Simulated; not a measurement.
# C₃H₇ClGeO: single points with varied inputs

How do the results and run time of C₃H₇ClGeO respond when the settings are drawn wide?

Program: an electronic-structure code, Gaussian basis. Level of theory: the settings change from run to run. These are calculated values, not measurements.

**1. The molecule**

The structure was relaxed beforehand with PBE0-D4 in a triple-zeta def2 set.

13 atoms, charge 0, spin multiplicity 1.

Atoms are counted from 1 here; the program's logs count them from 0.

Bond lengths: C1–C2 1.514 Å, C1–H7 1.092 Å, C1–H8 1.092 Å, C1–H9 1.092 Å, C2–C3 1.514 Å, C2–O4 1.424 Å, C2–H10 1.103 Å, C3–H11 1.092 Å, C3–H12 1.093 Å, C3–H13 1.092 Å, O4–Ge5 1.776 Å, Ge5–Cl6 2.187 Å. Angles: C2–C1–H7 110.0°, C2–C1–H8 110.8°, C2–C1–H9 110.7°, H7–C1–H8 108.2°, H7–C1–H9 108.7°, H8–C1–H9 108.4°, C1–C2–C3 112.5°, C1–C2–O4 108.6°, C1–C2–H10 108.6°, C3–C2–O4 108.6°, C3–C2–H10 108.6°, O4–C2–H10 109.8°, C2–C3–H11 110.8°, C2–C3–H12 110.7°, C2–C3–H13 110.0°, H11–C3–H12 108.4°, H11–C3–H13 108.2°, H12–C3–H13 108.6° and more.

Coordinates:

| atom | x (Å) | y (Å) | z (Å) |
| --- | --- | --- | --- |
| C1 | -1.2043 | -0.8596 | -0.3194 |
| C2 | 0.1694 | -0.2327 | -0.2049 |
| C3 | 0.8724 | -0.6076 | 1.0829 |
| O4 | 0.0271 | 1.1835 | -0.2487 |
| Ge5 | 0.7884 | 2.1184 | -1.5523 |
| Cl6 | 0.0973 | 4.0815 | -0.8802 |
| H7 | -1.8401 | -0.5170 | 0.5003 |
| H8 | -1.6811 | -0.5794 | -1.2609 |
| H9 | -1.1365 | -1.9491 | -0.2771 |
| H10 | 0.7846 | -0.5736 | -1.0548 |
| H11 | 1.8622 | -0.1494 | 1.1318 |
| H12 | 0.9891 | -1.6913 | 1.1580 |
| H13 | 0.2919 | -0.2585 | 1.9400 |

**2. RPBE/def2-TZVP**

Set apart from the defaults: a point charge of 1.00 e beside it, the search for lower states set to off.

The input, in.yaml:

```yaml
crystal:
  periodic: [false, false, false]
  atoms:
    - {symbol: C, position_ang: [-1.204338, -0.859560, -0.319383]}
    - {symbol: C, position_ang: [0.169390, -0.232698, -0.204895]}
    - {symbol: C, position_ang: [0.872435, -0.607616, 1.082867]}
    - {symbol: O, position_ang: [0.027147, 1.183506, -0.248686]}
    - {symbol: Ge, position_ang: [0.788357, 2.118357, -1.552262]}
    - {symbol: Cl, position_ang: [0.097276, 4.081533, -0.880237]}
    - {symbol: H, position_ang: [-1.840090, -0.516957, 0.500332]}
    - {symbol: H, position_ang: [-1.681078, -0.579384, -1.260854]}
    - {symbol: H, position_ang: [-1.136541, -1.949127, -0.277053]}
    - {symbol: H, position_ang: [0.784599, -0.573603, -1.054791]}
    - {symbol: H, position_ang: [1.862243, -0.149358, 1.131829]}
    - {symbol: H, position_ang: [0.989085, -1.691273, 1.157957]}
    - {symbol: H, position_ang: [0.291917, -0.258520, 1.939974]}
basis:
  gaussian: {orbitals: def2-TZVP, point_charges: [{charge: 1.00, position_ang: [5.222, 0.263, -0.172]}]}
hamiltonian: {xc: {name: RPBE}}
scf: {lower_state_search: off}
output: {forces: true}
```

The run is started by

```sh
$ dft run in.yaml --threads 4 --pin off --events-out ev --progress --plain --max-ram 11315MiB
```

Standard output:

```text
Functional definition: RPBE
  name "RPBE"
  cite "Hammer, Hansen & Nørskov, Phys. Rev. B 59, 7413 (1999) doi:10.1103/PhysRevB.59.7413"
  cite "Perdew, Burke & Ernzerhof, Phys. Rev. Lett. 77, 3865 (1996) doi:10.1103/PhysRevLett.77.3865"
  parameter kappa = 0.804
  parameter beta = 0.06672455060314922
  exchange = rpbe_x(kappa = kappa, mu = beta*pi^2/3)
  correlation = pbe_c(beta = beta)
these checks for a lower state are left out or cut short: stability, starts, cluster_reference, orbital_swaps, neighbouring_geometries, increment
1613 factors; their error is unknown
mean field evaluation 1: about -74296.7445 eV, gradient 8.8e1 eV
mean field evaluation 2: about -74164.9624 eV, gradient 2.4e2 eV
mean field evaluation 4: about -74312.5725 eV, gradient 2.5e1 eV
mean field evaluation 8: about -74313.6585 eV, gradient 4.7e-1 eV
mean field evaluation 16: about -74313.6086 eV, gradient 1.9e-3 eV
mean field -74313.60857009 eV, -2730.9747433777 hartree, gradient 6.8e-6 eV, S^2 0.000000; 0 other end points of the search recorded, 0 dependent functions left out
the calculation of the forces begins
reference -74313.60861631 eV, -2730.9747450762 hartree; 41, 41 occupied and 210, 210 virtual orbitals, 1613 factors
Total energy: -74313.60861631 eV, -2730.9747450762 hartree
Atom 0 at    -1.204338    -0.859560    -0.319383 Å, force    -0.223389    -0.164582    -0.013659 eV/Å
Atom 1 at     0.169390    -0.232698    -0.204895 Å, force    -0.010499    -0.289521    -0.178497 eV/Å
Atom 2 at     0.872435    -0.607616     1.082867 Å, force    -0.020370    -0.199773     0.220524 eV/Å
Atom 3 at     0.027147     1.183506    -0.248686 Å, force    -0.339157     0.237617     0.615674 eV/Å
Atom 4 at     0.788357     2.118357    -1.552262 Å, force     0.423417     0.455088    -0.720022 eV/Å
Atom 5 at     0.097276     4.081533    -0.880237 Å, force    -0.027934     0.238962     0.006529 eV/Å
Atom 6 at    -1.840090    -0.516957     0.500332 Å, force    -0.177922     0.057585     0.176814 eV/Å
Atom 7 at    -1.681078    -0.579384    -1.260854 Å, force    -0.117497     0.046204    -0.210553 eV/Å
Atom 8 at    -1.136541    -1.949127    -0.277053 Å, force    -0.023047    -0.270442     0.000525 eV/Å
Atom 9 at     0.784599    -0.573603    -1.054791 Å, force     0.183127    -0.134688    -0.282524 eV/Å
Atom 10 at     1.862243    -0.149358     1.131829 Å, force     0.375782     0.210954     0.073305 eV/Å
Atom 11 at     0.989085    -1.691273     1.157957 Å, force     0.025940    -0.275898     0.058870 eV/Å
Atom 12 at     0.291917    -0.258520     1.939974 Å, force    -0.040740     0.075442     0.242203 eV/Å
Dipole moment:    -0.227072    -0.509450    -0.129218 e Å
Checks for a lower state left out: stability, starts, cluster_reference, orbital_swaps, neighbouring_geometries, increment
```

Run time: 1.6 s. Hardware: 4 threads of AMD EPYC 9R14, shared host; peak memory 0.38 GiB.

Largest force 0.951 eV/Å, dipole 2.75 D.

**3. r2SCAN0/x2c-TZVPPall**

Options: high accuracy.

Edit in.yaml of step 2 so:

```diff
@@ -17,5 +17,4 @@
 basis:
-  gaussian: {orbitals: def2-TZVP, point_charges: [{charge: 1.00, position_ang: [5.222, 0.263, -0.172]}]}
-hamiltonian: {xc: {name: RPBE}}
-scf: {lower_state_search: off}
-output: {forces: true}
+  gaussian: {orbitals: x2c-TZVPPall}
+hamiltonian: {xc: {name: r2SCAN0}}
+accuracy: high
```

The command is unchanged.

Standard output:

```text
Functional definition: r2SCAN0
  name "r2SCAN0"
  cite "Bursch, Neugebauer, Ehlert & Grimme, J. Chem. Phys. 156, 134105 (2022) doi:10.1063/5.0086040"
  cite "Furness, Kaplan, Ning, Perdew & Sun, J. Phys. Chem. Lett. 11, 8208 (2020) doi:10.1021/acs.jpclett.0c02405"
  cite "Furness, Kaplan, Ning, Perdew & Sun, J. Phys. Chem. Lett. 11, 9248 (2020) doi:10.1021/acs.jpclett.0c03077"
  parent r2scan
  parameter a = 0.25
  parameter k0 = 0.174
  parameter k1 = 0.065
  parameter a1 = 4.9479
  exchange = (1 - a)*r2scan_x(k0 = k0, k1 = k1, a1 = a1) + a*exact_x
  correlation = r2scan_c
5411 factors; integrals over basis functions are off by at most 2.9e-8 eV
mean field evaluation 1: about -74935.5202 eV, gradient 7.0e1 eV
mean field evaluation 2: about -74900.6330 eV, gradient 1.4e2 eV
mean field evaluation 4: about -74945.9659 eV, gradient 6.5e0 eV
mean field evaluation 8: about -74946.2407 eV, gradient 1.1e0 eV
mean field evaluation 16: about -74946.2433 eV, gradient 7.9e-4 eV
mean field -74946.24331802 eV, -2754.2236415490 hartree, gradient 2.9e-8 eV, S^2 0.000000; 0 other end points of the search recorded, 0 dependent functions left out
reference -74946.24331879 eV, -2754.2236415772 hartree; 41, 41 occupied and 271, 271 virtual orbitals, 5411 factors
Total energy: -74946.24331879 eV, -2754.2236415772 hartree
Relativity: scalar
```

Wall time 24 s (4 threads of AMD EPYC 9R14, shared host); peak memory 3.2 GiB.

**4. PBE/def2-SVP**

This run has charge +1, multiplicity 2, coordinates scaled by 0.96, finite nuclei, D4 dispersion.

The input, in.yaml:

```yaml
crystal:
  periodic: [false, false, false]
  atoms:
    - {symbol: C, position_ang: [-1.156164, -0.825178, -0.306608]}
    - {symbol: C, position_ang: [0.162614, -0.223390, -0.196699]}
    - {symbol: C, position_ang: [0.837537, -0.583311, 1.039552]}
    - {symbol: O, position_ang: [0.026061, 1.136166, -0.238739]}
    - {symbol: Ge, position_ang: [0.756823, 2.033622, -1.490171]}
    - {symbol: Cl, position_ang: [0.093385, 3.918272, -0.845027]}
    - {symbol: H, position_ang: [-1.766487, -0.496279, 0.480319]}
    - {symbol: H, position_ang: [-1.613835, -0.556209, -1.210420]}
    - {symbol: H, position_ang: [-1.091079, -1.871162, -0.265971]}
    - {symbol: H, position_ang: [0.753215, -0.550659, -1.012600]}
    - {symbol: H, position_ang: [1.787753, -0.143383, 1.086556]}
    - {symbol: H, position_ang: [0.949521, -1.623622, 1.111638]}
    - {symbol: H, position_ang: [0.280240, -0.248179, 1.862375]}
basis:
  gaussian: {orbitals: def2-SVP, nuclear_model: gaussian}
total_charge: 1
magnetization: {spin_polarized: true, initial_magnetization: 1}
hamiltonian: {xc: {name: PBE}, dispersion: d4}
output: {forces: true}
```

The command is unchanged.

Standard output:

```text
Functional definition: PBE
  name "PBE"
  cite "Perdew, Burke & Ernzerhof, Phys. Rev. Lett. 77, 3865 (1996) doi:10.1103/PhysRevLett.77.3865"
  parent pbe
  parameter kappa = 0.804
  parameter beta = 0.06672455060314922
  exchange = pbe_x(kappa = kappa, mu = beta*pi^2/3)
  correlation = pbe_c(beta = beta)
1569 factors; their error is unknown
mean field evaluation 1: about -74242.9416 eV, gradient 7.4e1 eV
mean field evaluation 2: about -73976.8825 eV, gradient 2.1e2 eV
mean field evaluation 4: about -74258.2511 eV, gradient 4.9e1 eV
mean field evaluation 8: about -74269.5248 eV, gradient 1.9e0 eV
mean field evaluation 16: about -74269.4507 eV, gradient 5.6e-3 eV
mean field evaluation 32: about -74269.4269 eV, gradient 1.5e0 eV
mean field -74269.45069567 eV, -2729.3519714241 hartree, gradient 2.0e-5 eV, S^2 0.752142; 6 other end points of the search recorded, 0 dependent functions left out
the calculation of the forces begins
reference -74269.45073502 eV, -2729.3519728703 hartree; 41, 40 occupied and 100, 101 virtual orbitals, 1569 factors
Total energy: -74269.75143152 eV, -2729.3630232629 hartree
Atom 0 at    -1.156164    -0.825178    -0.306608 Å, force    -0.247434    -0.057959    -0.365959 eV/Å
Atom 1 at     0.162614    -0.223390    -0.196699 Å, force    -0.524847    -1.329830     1.007186 eV/Å
Atom 2 at     0.837537    -0.583311     1.039552 Å, force     0.438732     0.026934     0.099658 eV/Å
Atom 3 at     0.026061     1.136166    -0.238739 Å, force    -0.435277     0.849672     0.503025 eV/Å
Atom 4 at     0.756823     2.033622    -1.490171 Å, force     0.718132     1.822714    -1.401248 eV/Å
Atom 5 at     0.093385     3.918272    -0.845027 Å, force    -0.010182     1.121405    -0.188329 eV/Å
Atom 6 at    -1.766487    -0.496279     0.480319 Å, force    -1.356208     0.676692     1.695854 eV/Å
Atom 7 at    -1.613835    -0.556209    -1.210420 Å, force    -1.160259     0.473977    -1.991367 eV/Å
Atom 8 at    -1.091079    -1.871162    -0.265971 Å, force     0.134578    -2.211562     0.047997 eV/Å
Atom 9 at     0.753215    -0.550659    -1.012600 Å, force     1.184824    -0.752610    -1.616026 eV/Å
Atom 10 at     1.787753    -0.143383     1.086556 Å, force     2.167241     0.877866     0.255876 eV/Å
Atom 11 at     0.949521    -1.623622     1.111638 Å, force     0.272031    -2.194746     0.139666 eV/Å
Atom 12 at     0.280240    -0.248179     1.862375 Å, force    -1.181333     0.697448     1.813668 eV/Å
Dipole moment:     0.223889    -0.432453    -0.254526 e Å
```

Wall time 4.1 s (4 threads of AMD EPYC 9R14, shared host); peak memory 0.31 GiB.

Largest force 2.409 eV/Å, ⟨S²⟩ 0.752.

**5. PBE0/aug-cc-pVDZ**

Options: charge +1, multiplicity 2, atoms shaken by 0.03 Å, density fitting with cc-pVTZ-jkfit, finite nuclei.

The input, in.yaml:

```yaml
crystal:
  periodic: [false, false, false]
  atoms:
    - {symbol: C, position_ang: [-1.221852, -0.876172, -0.273884]}
    - {symbol: C, position_ang: [0.199213, -0.220600, -0.145559]}
    - {symbol: C, position_ang: [0.859718, -0.577486, 1.077102]}
    - {symbol: O, position_ang: [0.032155, 1.169914, -0.244069]}
    - {symbol: Ge, position_ang: [0.745656, 2.083924, -1.514099]}
    - {symbol: Cl, position_ang: [0.114005, 4.047621, -0.892480]}
    - {symbol: H, position_ang: [-1.801751, -0.495466, 0.458065]}
    - {symbol: H, position_ang: [-1.724879, -0.598473, -1.248923]}
    - {symbol: H, position_ang: [-1.116980, -1.985838, -0.305807]}
    - {symbol: H, position_ang: [0.795398, -0.559249, -1.127373]}
    - {symbol: H, position_ang: [1.836286, -0.171664, 1.070933]}
    - {symbol: H, position_ang: [1.034311, -1.663120, 1.124068]}
    - {symbol: H, position_ang: [0.290692, -0.305515, 1.933574]}
basis:
  gaussian: {orbitals: aug-cc-pVDZ, fitting: {mean_field: cc-pVTZ-jkfit}, nuclear_model: gaussian}
total_charge: 1
magnetization: {spin_polarized: true, initial_magnetization: 1}
hamiltonian: {xc: {name: PBE0}}
output: {forces: true}
```

The command is unchanged.

Standard output:

```text
Functional definition: PBE0
  name "PBE0"
  cite "Adamo & Barone, J. Chem. Phys. 110, 6158 (1999) doi:10.1063/1.478522"
  cite "Perdew, Burke & Ernzerhof, Phys. Rev. Lett. 77, 3865 (1996) doi:10.1103/PhysRevLett.77.3865"
  parent pbe
  parameter a = 0.25
  parameter kappa = 0.804
  parameter beta = 0.06672455060314922
  exchange = (1 - a)*pbe_x(kappa = kappa, mu = beta*pi^2/3) + a*exact_x
  correlation = pbe_c(beta = beta)
854 factors; integrals over basis functions are off by at most 3.2e-1 eV
mean field evaluation 1: about -74263.2647 eV, gradient 7.0e1 eV
mean field evaluation 2: about -74087.4920 eV, gradient 1.9e2 eV
mean field evaluation 4: about -74284.2761 eV, gradient 2.7e1 eV
mean field evaluation 8: about -74287.3871 eV, gradient 3.3e-1 eV
mean field evaluation 16: about -74287.3860 eV, gradient 5.9e-3 eV
mean field evaluation 32: about -74287.1826 eV, gradient 1.0e0 eV
mean field -74287.38596103 eV, -2730.0110802692 hartree, gradient 2.9e-5 eV, S^2 0.758005; 4 other end points of the search recorded, 0 dependent functions left out
the calculation of the forces begins
reference -74287.38602633 eV, -2730.0110826688 hartree; 41, 40 occupied and 177, 178 virtual orbitals, 854 factors
Total energy: -74287.38602633 eV, -2730.0110826688 hartree
Atom 0 at    -1.221852    -0.876172    -0.273884 Å, force     2.367971    -0.925332    -4.164104 eV/Å
Atom 1 at     0.199213    -0.220600    -0.145559 Å, force    -1.581752    -2.215863    -3.683410 eV/Å
Atom 2 at     0.859718    -0.577486     1.077102 Å, force     1.089750    -1.722022     0.590275 eV/Å
Atom 3 at     0.032155     1.169914    -0.244069 Å, force    -0.144732    -0.207098     0.386650 eV/Å
Atom 4 at     0.745656     2.083924    -1.514099 Å, force     0.025577     2.221703    -0.290232 eV/Å
Atom 5 at     0.114005     4.047621    -0.892480 Å, force     0.305277    -0.261909    -0.534557 eV/Å
Atom 6 at    -1.801751    -0.495466     0.458065 Å, force    -2.268889     0.937176     3.043263 eV/Å
Atom 7 at    -1.724879    -0.598473    -1.248923 Å, force     0.606088    -0.151473     0.749242 eV/Å
Atom 8 at    -1.116980    -1.985838    -0.305807 Å, force    -0.102731     0.668030     0.437297 eV/Å
Atom 9 at     0.795398    -0.559249    -1.127373 Å, force    -0.962833     0.300802     2.014972 eV/Å
Atom 10 at     1.836286    -0.171664     1.070933 Å, force     1.402111     0.841389     0.515263 eV/Å
Atom 11 at     1.034311    -1.663120     1.124068 Å, force    -0.258869     0.019761    -0.087257 eV/Å
Atom 12 at     0.290692    -0.305515     1.933574 Å, force    -0.476968     0.494834     1.022598 eV/Å
Dipole moment:     0.249903    -0.479748    -0.302245 e Å
```

Run time: 9.5 s. Hardware: 4 threads of AMD EPYC 9R14, shared host; peak memory 0.79 GiB.

Largest force 4.879 eV/Å, ⟨S²⟩ 0.758.

**6. B3LYP/aug-cc-pVDZ**

Set apart from the defaults: multiplicity 3, D3(BJ) with three-body dispersion.

The input, in.yaml:

```yaml
crystal:
  periodic: [false, false, false]
  atoms:
    - {symbol: C, position_ang: [-1.204338, -0.859560, -0.319383]}
    - {symbol: C, position_ang: [0.169390, -0.232698, -0.204895]}
    - {symbol: C, position_ang: [0.872435, -0.607616, 1.082867]}
    - {symbol: O, position_ang: [0.027147, 1.183506, -0.248686]}
    - {symbol: Ge, position_ang: [0.788357, 2.118357, -1.552262]}
    - {symbol: Cl, position_ang: [0.097276, 4.081533, -0.880237]}
    - {symbol: H, position_ang: [-1.840090, -0.516957, 0.500332]}
    - {symbol: H, position_ang: [-1.681078, -0.579384, -1.260854]}
    - {symbol: H, position_ang: [-1.136541, -1.949127, -0.277053]}
    - {symbol: H, position_ang: [0.784599, -0.573603, -1.054791]}
    - {symbol: H, position_ang: [1.862243, -0.149358, 1.131829]}
    - {symbol: H, position_ang: [0.989085, -1.691273, 1.157957]}
    - {symbol: H, position_ang: [0.291917, -0.258520, 1.939974]}
basis:
  gaussian: {orbitals: aug-cc-pVDZ}
magnetization: {spin_polarized: true, initial_magnetization: 2}
hamiltonian: {xc: {name: B3LYP}, dispersion: d3bjatm}
```

Same command.

Standard output:

```text
Functional definition: B3LYP
  name "B3LYP"
  cite "Stephens, Devlin, Chabalowski & Frisch, J. Phys. Chem. 98, 11623 (1994) doi:10.1021/j100096a001"
  cite "Becke, Phys. Rev. A 38, 3098 (1988) doi:10.1103/PhysRevA.38.3098"
  cite "Lee, Yang & Parr, Phys. Rev. B 37, 785 (1988) doi:10.1103/PhysRevB.37.785"
  cite "Vosko, Wilk & Nusair, Can. J. Phys. 58, 1200 (1980) doi:10.1139/p80-159"
  parameter a0 = 0.2
  parameter ax = 0.72
  parameter ac = 0.81
  exchange = (1 - a0 - ax)*slater_x + ax*b88_x + a0*exact_x
  correlation = (1 - ac)*vwn_rpa_c + ac*lyp_c
2143 factors; their error is unknown
mean field evaluation 1: about -74298.1011 eV, gradient 5.7e1 eV
mean field evaluation 2: about -74199.3813 eV, gradient 1.4e2 eV
mean field evaluation 4: about -74313.1282 eV, gradient 8.5e0 eV
mean field evaluation 8: about -74313.4673 eV, gradient 2.7e-1 eV
mean field evaluation 16: about -74313.6942 eV, gradient 2.6e-3 eV
mean field -74313.69423555 eV, -2730.9778915253 hartree, gradient 4.2e-5 eV, S^2 2.004788; 2 other end points of the search recorded, 0 dependent functions left out
reference -74313.69462280 eV, -2730.9779057566 hartree; 42, 40 occupied and 176, 178 virtual orbitals, 2143 factors
Total energy: -74314.24205584 eV, -2730.9980235497 hartree
```

Wall time 9.5 s (4 threads of AMD EPYC 9R14, shared host); peak memory 1.2 GiB.

⟨S²⟩ 2.005.

**7. HF/aug-cc-pVTZ**

Options: charge +1, multiplicity 2, atoms shaken by 0.03 Å, density fitting with cc-pVTZ-jkfit, a point charge of 1.00 e beside it.

The input, in.yaml:

```yaml
crystal:
  periodic: [false, false, false]
  atoms:
    - {symbol: C, position_ang: [-1.171189, -0.859086, -0.362965]}
    - {symbol: C, position_ang: [0.162199, -0.215032, -0.169504]}
    - {symbol: C, position_ang: [0.854132, -0.609027, 1.057441]}
    - {symbol: O, position_ang: [0.027478, 1.208949, -0.253758]}
    - {symbol: Ge, position_ang: [0.779245, 2.092449, -1.573655]}
    - {symbol: Cl, position_ang: [0.088661, 4.111857, -0.832278]}
    - {symbol: H, position_ang: [-1.835856, -0.498043, 0.482364]}
    - {symbol: H, position_ang: [-1.690743, -0.531863, -1.234662]}
    - {symbol: H, position_ang: [-1.120949, -1.947831, -0.304158]}
    - {symbol: H, position_ang: [0.832458, -0.612405, -1.048193]}
    - {symbol: H, position_ang: [1.840134, -0.160282, 1.148806]}
    - {symbol: H, position_ang: [1.058355, -1.668831, 1.191234]}
    - {symbol: H, position_ang: [0.297230, -0.273723, 1.948748]}
basis:
  gaussian: {orbitals: aug-cc-pVTZ, fitting: {mean_field: cc-pVTZ-jkfit}, point_charges: [{charge: 1.00, position_ang: [5.471, 0.074, 0.141]}]}
total_charge: 1
magnetization: {spin_polarized: true, initial_magnetization: 1}
hamiltonian: {xc: {name: HF}}
output: {forces: true}
```

Same command.

Standard output:

```text
Functional definition: HF
  name "HF"
  cite "Fock, Z. Phys. 61, 126 (1930) doi:10.1007/BF01340294"
  parent pbe
  exchange = exact_x
  correlation = 0
854 factors; integrals over basis functions are off by at most 7.0e-1 eV
mean field evaluation 1: about -74198.8145 eV, gradient 4.7e1 eV
mean field evaluation 2: about -74202.1170 eV, gradient 4.4e1 eV
mean field evaluation 4: about -74209.8874 eV, gradient 2.7e0 eV
mean field evaluation 8: about -74209.9788 eV, gradient 5.6e-2 eV
mean field evaluation 16: about -74209.8915 eV, gradient 6.8e-1 eV
mean field evaluation 32: about -74209.8892 eV, gradient 2.8e-1 eV
mean field evaluation 64: about -74209.0121 eV, gradient 6.5e0 eV
mean field evaluation 96: about -74209.8742 eV, gradient 6.1e-1 eV
mean field evaluation 128: about -74206.1221 eV, gradient 1.0e1 eV
mean field evaluation 160: about -74208.4219 eV, gradient 3.4e0 eV
mean field evaluation 192: about -74208.5244 eV, gradient 3.8e0 eV
mean field evaluation 224: about -74198.8168 eV, gradient 4.7e1 eV
mean field evaluation 256: about -74209.7046 eV, gradient 8.1e-1 eV
mean field -74209.97893919 eV, -2727.1664246848 hartree, gradient 1.3e-5 eV, S^2 0.814737; 4 other end points of the search recorded, 0 dependent functions left out
the calculation of the forces begins
reference -74209.97893919 eV, -2727.1664246848 hartree; 41, 40 occupied and 413, 414 virtual orbitals, 854 factors
Total energy: -74209.97893919 eV, -2727.1664246848 hartree
Atom 0 at    -1.171189    -0.859086    -0.362965 Å, force    -1.841076     0.433627     2.364288 eV/Å
Atom 1 at     0.162199    -0.215032    -0.169504 Å, force     1.160478    -2.071950    -3.364798 eV/Å
Atom 2 at     0.854132    -0.609027     1.057441 Å, force     0.805969     0.196801     2.936826 eV/Å
Atom 3 at     0.027478     1.208949    -0.253758 Å, force     1.671768     0.370734    -2.134982 eV/Å
Atom 4 at     0.779245     2.092449    -1.573655 Å, force    -2.485198     1.296617     2.943346 eV/Å
Atom 5 at     0.088661     4.111857    -0.832278 Å, force     0.788638    -1.001039    -1.076071 eV/Å
Atom 6 at    -1.835856    -0.498043     0.482364 Å, force     0.795784    -0.710414    -0.946069 eV/Å
Atom 7 at    -1.690743    -0.531863    -1.234662 Å, force     0.084993    -0.064830    -0.781692 eV/Å
Atom 8 at    -1.120949    -1.947831    -0.304158 Å, force     0.077394     0.450154    -0.193104 eV/Å
Atom 9 at     0.832458    -0.612405    -1.048193 Å, force    -1.113934     1.062370     1.326782 eV/Å
Atom 10 at     1.840134    -0.160282     1.148806 Å, force     0.023003     0.369143    -0.177447 eV/Å
Atom 11 at     1.058355    -1.668831     1.191234 Å, force    -0.608904     0.045445    -0.534894 eV/Å
Atom 12 at     0.297230    -0.273723     1.948748 Å, force     0.263560    -0.240991    -0.503796 eV/Å
Dipole moment:     0.128941    -0.060648    -0.632552 e Å
```

It took 2 min on 4 threads of AMD EPYC 9R14, shared host; peak memory 1.7 GiB.

Largest force 4.118 eV/Å, ⟨S²⟩ 0.815.

(Part 1 of 2 ends here.)
